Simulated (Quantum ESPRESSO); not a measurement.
**TeAs: energy-loss spectrum with PBEsol**

The system is TeAs.

```xyz
2
Lattice="0.0000 2.9677 2.9677 2.9677 0.0000 2.9677 2.9677 2.9677 0.0000" Properties=species:S:1:pos:R:3 pbc="T T T"
Te    2.9677    2.9677    2.9677
As    0.0000    0.0000    0.0000
```

The cell comes from a database or a generator and needn't be the stable form of this composition.

```yaml
Program: Quantum ESPRESSO 7.5
Task: energy-loss spectrum
Functional: PBEsol
Potentials_or_basis: GBRV 1.5 PBEsol
Cutoff: 612 eV
Density_cutoff: 4898 eV
k_mesh: 7 × 7 × 7
Occupations: methfessel-paxton, width 0.136 eV
Spin: no spin polarisation
Iterations: 300
Mixing_beta: 0.5
Most_SCF_iterations: 120
SCF_threshold: 4e-10 Ry
```

```yaml
Pressure: -3.0 GPa
Band_gap_on_the_k_mesh: none (metal or under the smearing width)
Peak_of_the_energy-loss_function: 21.0 eV
```

Levels at points of the mesh, in eV from the Fermi level:
| k point | band 2 | band 3 | band 4 | band 5 | band 6 | band 7 | band 8 | band 9 |
| --- | --- | --- | --- | --- | --- | --- | --- | --- |
| (0.00, 0.00, 0.00) | -7.06 | -2.54 | -2.54 | -2.54 | 2.39 | 2.39 | 2.39 | 4.89 |

Energy-loss function at q = [0.34641, 0.34641, 0.34641] (Å⁻¹, cartesian):
| energy (eV) | loss |
| --- | --- |
| 0.0 | 0.000 |
| 1.8 | 0.005 |
| 3.4 | 0.011 |
| 5.2 | 0.055 |
| 7.0 | 0.227 |
| 8.6 | 0.398 |
| 10.4 | 0.599 |
| 12.2 | 0.583 |
| 13.8 | 0.633 |
| 15.6 | 1.021 |
| 17.4 | 1.716 |
| 19.0 | 1.980 |
| 20.8 | 2.303 |
| 22.4 | 1.723 |
| 24.2 | 0.806 |
| 26.0 | 0.511 |
| 27.6 | 0.419 |
| 29.4 | 0.281 |
| 31.2 | 0.170 |
| 32.8 | 0.127 |
| 34.6 | 0.106 |
| 36.4 | 0.085 |
| 38.0 | 0.061 |
| 39.8 | 0.040 |

It took 6.9 min on 1 thread of Arm Neoverse V2, on a shared host, peak memory 0.34 GiB.

Caveat: the Lanczos chain is short for so many electrons, so humps in the spectrum may be artefacts. The run has no spin-orbit coupling, so splittings on Te are missing.
